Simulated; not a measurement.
The system is MgTi2.

```
Ti Mg
1.0
     5.14389    0.00000    0.00000
    -2.57194    4.45474    0.00000
     0.00000    0.00000    4.89179
Ti Mg
4 2
Direct
  0.00000 0.00000 0.00000
  0.31613 0.00000 0.50000
  0.68387 0.68387 0.50000
  0.00000 0.31613 0.50000
  0.33333 0.66667 0.00000
  0.66667 0.33333 0.00000
```

The cell comes from a database or a generator and needn't be the stable form of this composition.

* Program: an electronic-structure code
* Task: single point
* Functional: PBE
* Potentials or basis: built-in PAW
* Cutoff: 420 eV (not typed: the program's choice for these potentials)
* k mesh: 6 × 6 × 6
* Occupations: fermi-dirac, width 0.05 eV
* Spin: no spin polarisation

On this cell: pressure 0.1 GPa; largest force 0.004 eV/Å; band gap on the k mesh none (metal or under the smearing width).

The same run follows on a disturbed copy (atoms moved at random, drawn with an rms of 0.05 Å):

```
Ti Mg
1.0
     5.14389    0.00000    0.00000
    -2.57194    4.45474    0.00000
     0.00000    0.00000    4.89179
Ti Mg
4 2
Direct
  0.00425 0.00227 0.99556
  0.31122 0.98924 0.50410
  0.67843 0.69163 0.50127
  0.00714 0.32275 0.50953
  0.33654 0.66801 0.99967
  0.66638 0.32754 0.00105
```

What changes?

The energy (extrapolated to zero smearing) moves by +2.5 meV/atom; pressure 0.2 GPa; largest force 0.266 eV/Å; band gap on the k mesh none (metal or under the smearing width).

Forces in eV/Å, atoms in the order of the input:
```
Ti  -0.027 -0.104  0.173
Ti  -0.074  0.073 -0.093
Ti   0.080 -0.051 -0.008
Ti   0.065 -0.033 -0.256
Mg  -0.026 -0.058  0.111
Mg  -0.018  0.174  0.073
```

Stress tensor (GPa, compression positive):
```
 0.31  0.14 -0.01
 0.14 -0.04  0.10
-0.01  0.10  0.23
```

Of two timed runs behind this (PBE single point; inputs of 6 atoms), the shorter took 10 s of wall time and the longer 35 s, on 2 threads of Intel Xeon at 2.5 GHz (Skylake/Cascade Lake). Launch command: `dft run input.yaml --threads 2 --pin off --max-ram 5120MiB --backend cpu --events-out ev --progress --plain --runs-dir out`. The hosts were shared with other jobs. The program was a development build.
